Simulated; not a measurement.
# ScB (triplet): inputs that go wrong at distance Sc1–B2 = 1.746 Å

2 inputs are run for ScB (triplet) as typed; the log has to tell whether the result can be used and what must change.

Program: an electronic-structure code, Gaussian basis. Level of theory: the settings change from run to run. These are calculated values, not measurements.

46 further runs of the same task are left out: 22 for a known fault of the program, 13 that didn't finish, 11 set aside as unsound or not needed.

## 1. What is computed

The geometry derives from a PBE0/def2-TZVP stationary point (not a proven minimum). One bond is set to the value named and the two fragments are kept rigid.

2 atoms, charge 0, spin multiplicity 3.

Atoms are counted from 1 here; the program's logs count them from 0.

Bond lengths: Sc1–B2 1.746 Å.

Geometry (Å):

```xyz
2
charge 0, multiplicity 3
Sc    0.00000    0.00000    0.00000
B     0.00000    0.00000    1.74600
```

## 2. Input 1

The input, in.yaml:

```yaml
crystal:
  periodic: [false, false, false]
  atoms:
    - {symbol: Sc, position_ang: [0.000000, 0.000000, 0.000000]}
    - {symbol: B, position_ang: [0.000000, 0.000000, 0.923983]}
basis:
  gaussian: {orbitals: def2-SVP}
magnetization: {spin_polarized: false, initial_magnetization: 2}
hamiltonian: {xc: hf}
output: {orbitals: {seedname: orbitals}}
```

Launch:

```sh
$ dft run in.yaml --threads 1 --pin off --events-out ev --progress --plain --max-ram 2393MiB
```

Standard output:

```text
Functional definition: HF
  name "HF"
  cite "Fock, Z. Phys. 61, 126 (1930) doi:10.1007/BF01340294"
  parent pbe
  exchange = exact_x
  correlation = 0
492 factors; integrals over basis functions are off by at most 4.5e-4 eV
mean field evaluation 1: about -21292.6133 eV, gradient 2.6e1 eV
mean field evaluation 2: about -21292.9293 eV, gradient 2.6e1 eV
mean field evaluation 4: about -21295.8555 eV, gradient 3.3e0 eV
mean field evaluation 8: about -21296.0253 eV, gradient 2.2e-1 eV
mean field evaluation 16: about -21110.0733 eV, gradient 6.4e2 eV
mean field evaluation 32: about -21295.6556 eV, gradient 2.8e-1 eV
mean field evaluation 64: about -21295.6548 eV, gradient 2.8e-1 eV
mean field evaluation 96: about -21293.7445 eV, gradient 3.8e-1 eV
mean field evaluation 128: about -21294.9932 eV, gradient 2.9e-1 eV
mean field evaluation 160: about -21287.4401 eV, gradient 4.3e1 eV
mean field -21296.02745758 eV, -782.6145741003 hartree, gradient 6.7e-5 eV, S^2 2.000000; 3 other end points of the search recorded, 0 dependent functions left out
reference -21296.02745758 eV, -782.6145741003 hartree; 14, 12 occupied and 31, 33 virtual orbitals, 492 factors
Total energy: -21296.02745758 eV, -782.6145741003 hartree
```

It took 1.5 s on 1 thread of Arm Neoverse N1, shared host.

What is wrong: The run converged, which proves nothing about the input. The coordinates are scaled by the bohr-ångström factor. The shortest distance is 0.92 Å, against 1.75 Å in the geometry of step 1. Its energy belongs to another geometry. To mend it, restore the coordinates in ångström.

## 3. Input 2

The input, in.yaml:

```yaml
crystal:
  periodic: [false, false, false]
  atoms:
    - {symbol: Sc, position_ang: [0.000000, 0.000000, 0.000000]}
    - {symbol: B, position_ang: [0.000000, 0.000000, 1.746000]}
basis:
  gaussian: {orbitals: STO-3G}
magnetization: {spin_polarized: true, initial_magnetization: 3}
hamiltonian: {pseudopotentials: {relativity: none}}
correlation: {method: ccsdtq, electrons: outside_noble_gas}
scf: {omitted_lower_state_checks: [cluster_reference]}
output: {forces: true}
```

The command is unchanged.

Standard output:

```text
Error: a molecule whose nuclei and cores have a total charge of 26 cannot have a net charge of 0 together with 3 unpaired electrons
```

Run time: 0.03 s. Hardware: 1 thread of Arm Neoverse N1, shared host.

Diagnosis: The run was refused. The number of unpaired electrons doesn't fit the electron count. Fix: make charge and initial_magnetization agree.

## 4. Summary

| input | level | ended | cause | time |
| --- | --- | --- | --- | --- |
| 1 | HF/def2-SVP | converged | the coordinates are scaled by the bohr-ångström factor | 1.5 s |
| 2 | CCSDTQ on UHF/STO-3G | refused | the number of unpaired electrons doesn't fit the electron count | 0.03 s |

1 converged, 1 refused. The input that converges on a wrong geometry or spin is the dangerous one: no error points at it, so geometry and ⟨S²⟩ have to be checked.
